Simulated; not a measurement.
**C₂H₇AlFN: one molecule under many settings**

Aim: run C₂H₇AlFN under a spread of inputs, and see what each costs and gives.

Method: the settings change from run to run; program: unnamed code, Gaussian basis.

## 1. The relaxed structure

The structure was relaxed beforehand with PBE0-D4 in a triple-zeta def2 set.

12 atoms, charge 0, spin multiplicity 1.

Atoms are counted from 1 here; the program's logs count them from 0.

Bond lengths: C1–N2 1.444 Å, C1–H6 1.099 Å, C1–H7 1.099 Å, C1–H8 1.092 Å, N2–C3 1.443 Å, N2–Al4 1.762 Å, C3–H9 1.099 Å, C3–H10 1.094 Å, C3–H11 1.099 Å, Al4–F5 1.652 Å, Al4–H12 1.571 Å. Angles: N2–C1–H6 111.5°, N2–C1–H7 111.4°, N2–C1–H8 110.7°, H6–C1–H7 107.2°, H6–C1–H8 107.9°, H7–C1–H8 107.9°, C1–N2–C3 112.9°, C1–N2–Al4 124.3°, C3–N2–Al4 122.8°, N2–C3–H9 111.6°, N2–C3–H10 110.9°, N2–C3–H11 111.6°, H9–C3–H10 107.7°, H9–C3–H11 107.3°, H10–C3–H11 107.6°, N2–Al4–F5 117.5°, N2–Al4–H12 122.2°, F5–Al4–H12 120.2°.

## 2. B97/ANO-RCC-VTZP

Set apart from the defaults: a grid of angular degree 47.

in.yaml

```yaml
crystal:
  periodic: [false, false, false]
  atoms:
    - {symbol: C, position_ang: [-1.073282, -0.857193, 0.284096]}
    - {symbol: N, position_ang: [0.001300, 0.053024, -0.034235]}
    - {symbol: C, position_ang: [1.270177, -0.365488, 0.510482]}
    - {symbol: Al, position_ang: [-0.191625, 1.524027, -0.983886]}
    - {symbol: F, position_ang: [-1.705805, 1.880836, -1.540695]}
    - {symbol: H, position_ang: [-1.210869, -0.952646, 1.370394]}
    - {symbol: H, position_ang: [-0.876143, -1.864548, -0.108893]}
    - {symbol: H, position_ang: [-2.015011, -0.508026, -0.144309]}
    - {symbol: H, position_ang: [1.235378, -0.438452, 1.606647]}
    - {symbol: H, position_ang: [2.059519, 0.345377, 0.250354]}
    - {symbol: H, position_ang: [1.569549, -1.350994, 0.126787]}
    - {symbol: H, position_ang: [1.013812, 2.479085, -1.302743]}
basis:
  gaussian: {orbitals: ANO-RCC-VTZP, final_grid: {core_spheres: 20, valence_spheres: 16, degree: 47}}
hamiltonian: {xc: {name: B97}}
```

Launch:

```
> dft run in.yaml --threads 4 --pin off --events-out ev --progress --plain --max-ram 10444MiB
```

Output:

```text
Functional definition: B97
  name "B97"
  cite "Becke, J. Chem. Phys. 107, 8554 (1997) doi:10.1063/1.475007"
  parameter cx = 0.1943
  parameter cx0 = 0.8094
  parameter cx1 = 0.5073
  parameter cx2 = 0.7481
  parameter css0 = 0.1737
  parameter css1 = 2.3487
  parameter css2 = -2.4868
  parameter cos0 = 0.9454
  parameter cos1 = 0.7471
  parameter cos2 = -4.5961
  exchange = spin_sum(e_x_unif_s*poly(b97_u_x, cx0, cx1, cx2)) + cx*exact_x
  correlation = spin_sum(e_c_pw_same_spin*poly(b97_u_same, css0, css1, css2))
      + integral(e_c_pw_opposite_spin*poly(b97_u_opposite, cos0, cos1, cos2))
1669 factors; their error is unknown
mean field evaluation 1: about -12999.1010 eV, gradient 7.5e1 eV
mean field evaluation 2: about -12968.7284 eV, gradient 1.3e2 eV
mean field evaluation 4: about -13010.6122 eV, gradient 9.5e0 eV
mean field evaluation 8: about -13010.7480 eV, gradient 2.1e-1 eV
mean field evaluation 16: about -13010.7363 eV, gradient 2.6e-4 eV
mean field -13010.73633897 eV, -478.1357414634 hartree, gradient 3.3e-5 eV, S^2 0.000000; 0 other end points of the search recorded, 0 dependent functions left out
reference -13010.73638469 eV, -478.1357431436 hartree; 24, 24 occupied and 228, 228 virtual orbitals, 1669 factors
Total energy: -13010.73638469 eV, -478.1357431436 hartree
Relativity: scalar
```

Run time: 7.5 s. Hardware: 4 threads of Arm Neoverse V2, shared host; peak memory 0.67 GiB.

## 3. LC-wPBE/6-31G

This run has density fitting with cc-pVTZ-jkfit, relativity set to scalar.

in.yaml: that of step 2 with these lines changed.

```diff
@@ -16,3 +16,4 @@
 basis:
-  gaussian: {orbitals: ANO-RCC-VTZP, final_grid: {core_spheres: 20, valence_spheres: 16, degree: 47}}
-hamiltonian: {xc: {name: B97}}
+  gaussian: {orbitals: 6-31G, fitting: {mean_field: cc-pVTZ-jkfit}}
+hamiltonian: {xc: {name: LC-wPBE}, pseudopotentials: {relativity: scalar}}
+output: {forces: true}
```

Same command.

Output (excerpt; [...] marks lines left out):

```text
Functional definition: LC-wPBE
  name "LC-wPBE"
  cite "Vydrov & Scuseria, J. Chem. Phys. 125, 234109 (2006) doi:10.1063/1.2409292"
  cite "Heyd & Scuseria, J. Chem. Phys. 120, 7274 (2004) doi:10.1063/1.1668634"
  cite "Ernzerhof & Perdew, J. Chem. Phys. 109, 3313 (1998) doi:10.1063/1.476928"
  cite "Perdew, Burke & Ernzerhof, Phys. Rev. Lett. 77, 3865 (1996) doi:10.1103/PhysRevLett.77.3865"
  parent pbe
[...]
647 factors; integrals over basis functions are off by at most 4.6e-3 eV
647 factors; integrals over basis functions are off by at most 1.2e-6 eV
[...]
mean field -13000.11244346 eV, -477.7453205045 hartree, gradient 1.2e-5 eV, S^2 0.000000; 0 other end points of the search recorded, 0 dependent functions left out
[...]
reference -13000.11244347 eV, -477.7453205048 hartree; 24, 24 occupied and 39, 39 virtual orbitals, 647 factors
[...]
Atom 2 at     1.270177    -0.365488     0.510482 Å, force     0.448790    -0.099305     0.161228 eV/Å
Atom 3 at    -0.191625     1.524027    -0.983886 Å, force     1.408468    -0.147422     0.407130 eV/Å
Atom 4 at    -1.705805     1.880836    -1.540695 Å, force    -1.581665     0.370722    -0.582388 eV/Å
Atom 5 at    -1.210869    -0.952646     1.370394 Å, force     0.009148     0.029338    -0.015866 eV/Å
Atom 6 at    -0.876143    -1.864548    -0.108893 Å, force     0.008351     0.028101    -0.015383 eV/Å
Atom 7 at    -2.015011    -0.508026    -0.144309 Å, force    -0.022793     0.002610    -0.005904 eV/Å
Atom 8 at     1.235378    -0.438452     1.606647 Å, force    -0.023900     0.017388    -0.021975 eV/Å
Atom 9 at     2.059519     0.345377     0.250354 Å, force     0.033722    -0.000993     0.008311 eV/Å
Atom 10 at     1.569549    -1.350994     0.126787 Å, force    -0.025036     0.021708    -0.013600 eV/Å
Atom 11 at     1.013812     2.479085    -1.302743 Å, force     0.132653     0.111128    -0.039165 eV/Å
Dipole moment:     0.341018    -0.271969     0.242998 e Å
```

It took 0.8 s on 4 threads of Arm Neoverse V2, shared host.

Largest force 1.726 eV/Å, dipole 2.40 D.

## 4. PBE0/6-31G*

This run has atoms shaken by 0.15 Å, a point charge of 2.00 e beside it, relativity set to none.

in.yaml

```yaml
crystal:
  periodic: [false, false, false]
  atoms:
    - {symbol: C, position_ang: [-0.987752, -0.904177, 0.271674]}
    - {symbol: N, position_ang: [-0.120401, -0.081962, -0.033549]}
    - {symbol: C, position_ang: [1.477521, -0.539384, 0.589470]}
    - {symbol: Al, position_ang: [0.038432, 1.723521, -0.856520]}
    - {symbol: F, position_ang: [-1.728857, 2.127758, -1.474230]}
    - {symbol: H, position_ang: [-1.337663, -1.061506, 1.299691]}
    - {symbol: H, position_ang: [-0.766982, -1.847814, -0.027044]}
    - {symbol: H, position_ang: [-2.311517, -0.590550, 0.079216]}
    - {symbol: H, position_ang: [1.349312, -0.371342, 1.441044]}
    - {symbol: H, position_ang: [1.896857, 0.398260, 0.310226]}
    - {symbol: H, position_ang: [1.641679, -1.373951, 0.145683]}
    - {symbol: H, position_ang: [1.171947, 2.166031, -1.030962]}
basis:
  gaussian: {orbitals: "6-31G*", point_charges: [{charge: 2.00, position_ang: [5.710, 0.706, 0.398]}]}
hamiltonian: {xc: {name: PBE0}, pseudopotentials: {relativity: none}}
output: {forces: true}
```

Launched as before.

Output (excerpt; [...] marks lines left out):

```text
Functional definition: PBE0
  name "PBE0"
  cite "Adamo & Barone, J. Chem. Phys. 110, 6158 (1999) doi:10.1063/1.478522"
  cite "Perdew, Burke & Ernzerhof, Phys. Rev. Lett. 77, 3865 (1996) doi:10.1103/PhysRevLett.77.3865"
  parent pbe
[...]
941 factors; integrals over basis functions are off by at most 7.5e-4 eV
[...]
mean field -12975.58263236 eV, -476.8438665734 hartree, gradient 6.7e-5 eV, S^2 0.000000; 0 other end points of the search recorded, 0 dependent functions left out
[...]
reference -12975.58266430 eV, -476.8438677473 hartree; 24, 24 occupied and 69, 69 virtual orbitals, 941 factors
Total energy: -12975.58266430 eV, -476.8438677473 hartree
Atom 0 at    -0.987752    -0.904177     0.271674 Å, force   -12.177633    -3.926229     3.893418 eV/Å
Atom 1 at    -0.120401    -0.081962    -0.033549 Å, force    10.762748    10.150542    -2.885051 eV/Å
Atom 2 at     1.477521    -0.539384     0.589470 Å, force    -3.658489     5.391350   -11.217158 eV/Å
Atom 3 at     0.038432     1.723521    -0.856520 Å, force   -14.800369    -6.419467     1.255023 eV/Å
Atom 4 at    -1.728857     2.127758    -1.474230 Å, force     4.408728    -0.524211     1.354956 eV/Å
Atom 5 at    -1.337663    -1.061506     1.299691 Å, force     0.976901     0.198222     1.285131 eV/Å
Atom 6 at    -0.766982    -1.847814    -0.027044 Å, force    -0.070681    -3.683274    -1.668568 eV/Å
Atom 7 at    -2.311517    -0.590550     0.079216 Å, force     3.919222    -0.642250    -0.877822 eV/Å
Atom 8 at     1.349312    -0.371342     1.441044 Å, force    -2.086080     0.816794    14.253257 eV/Å
Atom 9 at     1.896857     0.398260     0.310226 Å, force     1.667051     0.471129    -1.299332 eV/Å
Atom 10 at     1.641679    -1.373951     0.145683 Å, force     1.707861    -5.728494    -2.644117 eV/Å
Atom 11 at     1.171947     2.166031    -1.030962 Å, force     9.456779     3.946384    -1.438778 eV/Å
Dipole moment:     0.150846    -0.019372     0.206036 e Å
```

Wall time 1.2 s (4 threads of Arm Neoverse V2, shared host).

Largest force 16.181 eV/Å, dipole 1.23 D.

## 5. r2SCAN0/def2-SVP

This run has charge +1, multiplicity 2, D3(BJ) with three-body dispersion, the search for lower states set to off.

in.yaml

```yaml
crystal:
  periodic: [false, false, false]
  atoms:
    - {symbol: C, position_ang: [-1.073282, -0.857193, 0.284096]}
    - {symbol: N, position_ang: [0.001300, 0.053024, -0.034235]}
    - {symbol: C, position_ang: [1.270177, -0.365488, 0.510482]}
    - {symbol: Al, position_ang: [-0.191625, 1.524027, -0.983886]}
    - {symbol: F, position_ang: [-1.705805, 1.880836, -1.540695]}
    - {symbol: H, position_ang: [-1.210869, -0.952646, 1.370394]}
    - {symbol: H, position_ang: [-0.876143, -1.864548, -0.108893]}
    - {symbol: H, position_ang: [-2.015011, -0.508026, -0.144309]}
    - {symbol: H, position_ang: [1.235378, -0.438452, 1.606647]}
    - {symbol: H, position_ang: [2.059519, 0.345377, 0.250354]}
    - {symbol: H, position_ang: [1.569549, -1.350994, 0.126787]}
    - {symbol: H, position_ang: [1.013812, 2.479085, -1.302743]}
basis:
  gaussian: {orbitals: def2-SVP}
total_charge: 1
magnetization: {spin_polarized: true, initial_magnetization: 1}
hamiltonian: {xc: {name: r2SCAN0}, dispersion: d3bjatm}
scf: {lower_state_search: off}
```

Same command.

Output (excerpt; [...] marks lines left out):

```text
Functional definition: r2SCAN0
  name "r2SCAN0"
  cite "Bursch, Neugebauer, Ehlert & Grimme, J. Chem. Phys. 156, 134105 (2022) doi:10.1063/5.0086040"
  cite "Furness, Kaplan, Ning, Perdew & Sun, J. Phys. Chem. Lett. 11, 8208 (2020) doi:10.1021/acs.jpclett.0c02405"
  cite "Furness, Kaplan, Ning, Perdew & Sun, J. Phys. Chem. Lett. 11, 9248 (2020) doi:10.1021/acs.jpclett.0c03077"
  parent r2scan
[...]
1084 factors; integrals over basis functions are off by at most 1.2e-3 eV
[...]
mean field -12974.03285380 eV, -476.7869132619 hartree, gradient 6.3e-6 eV, S^2 0.757129; 0 other end points of the search recorded, 0 dependent functions left out
reference -12974.03286523 eV, -476.7869136819 hartree; 24, 23 occupied and 85, 86 virtual orbitals, 1084 factors
Total energy: -12974.10586938 eV, -476.7895965348 hartree
Checks for a lower state left out: stability, starts, cluster_reference, orbital_swaps, neighbouring_geometries, increment
```

It took 2.3 s on 4 threads of Arm Neoverse V2, shared host.

⟨S²⟩ 0.757.

## 6. PBEsol/STO-3G

Set apart from the defaults: D3(BJ) dispersion.

in.yaml: that of step 5 with these lines changed.

```diff
@@ -16,6 +16,3 @@
 basis:
-  gaussian: {orbitals: def2-SVP}
-total_charge: 1
-magnetization: {spin_polarized: true, initial_magnetization: 1}
-hamiltonian: {xc: {name: r2SCAN0}, dispersion: d3bjatm}
-scf: {lower_state_search: off}
+  gaussian: {orbitals: STO-3G}
+hamiltonian: {xc: {name: PBEsol}, dispersion: d3bj}
```

Launched as before.

Output:

```text
Functional definition: PBEsol
  name "PBEsol"
  cite "Perdew et al., Phys. Rev. Lett. 100, 136406 (2008) doi:10.1103/PhysRevLett.100.136406"
  cite "Perdew, Burke & Ernzerhof, Phys. Rev. Lett. 77, 3865 (1996) doi:10.1103/PhysRevLett.77.3865"
  parent pbesol
  exchange = pbesol_x
  correlation = pbesol_c
476 factors; integrals over basis functions are off by at most 4.2e-5 eV
mean field evaluation 1: about -12778.5385 eV, gradient 2.9e1 eV
mean field evaluation 2: about -12772.1968 eV, gradient 5.5e1 eV
mean field evaluation 4: about -12781.2904 eV, gradient 2.0e0 eV
mean field evaluation 8: about -12781.1937 eV, gradient 4.9e-2 eV
mean field -12781.19374773 eV, -469.7002068249 hartree, gradient 4.0e-5 eV, S^2 0.000000; 0 other end points of the search recorded, 0 dependent functions left out
reference -12781.19377112 eV, -469.7002076844 hartree; 24, 24 occupied and 12, 12 virtual orbitals, 476 factors
Total energy: -12781.28260884 eV, -469.7034724104 hartree
```

It took 0.35 s on 4 threads of Arm Neoverse V2, shared host.

(Part 1 of 2 ends here.)
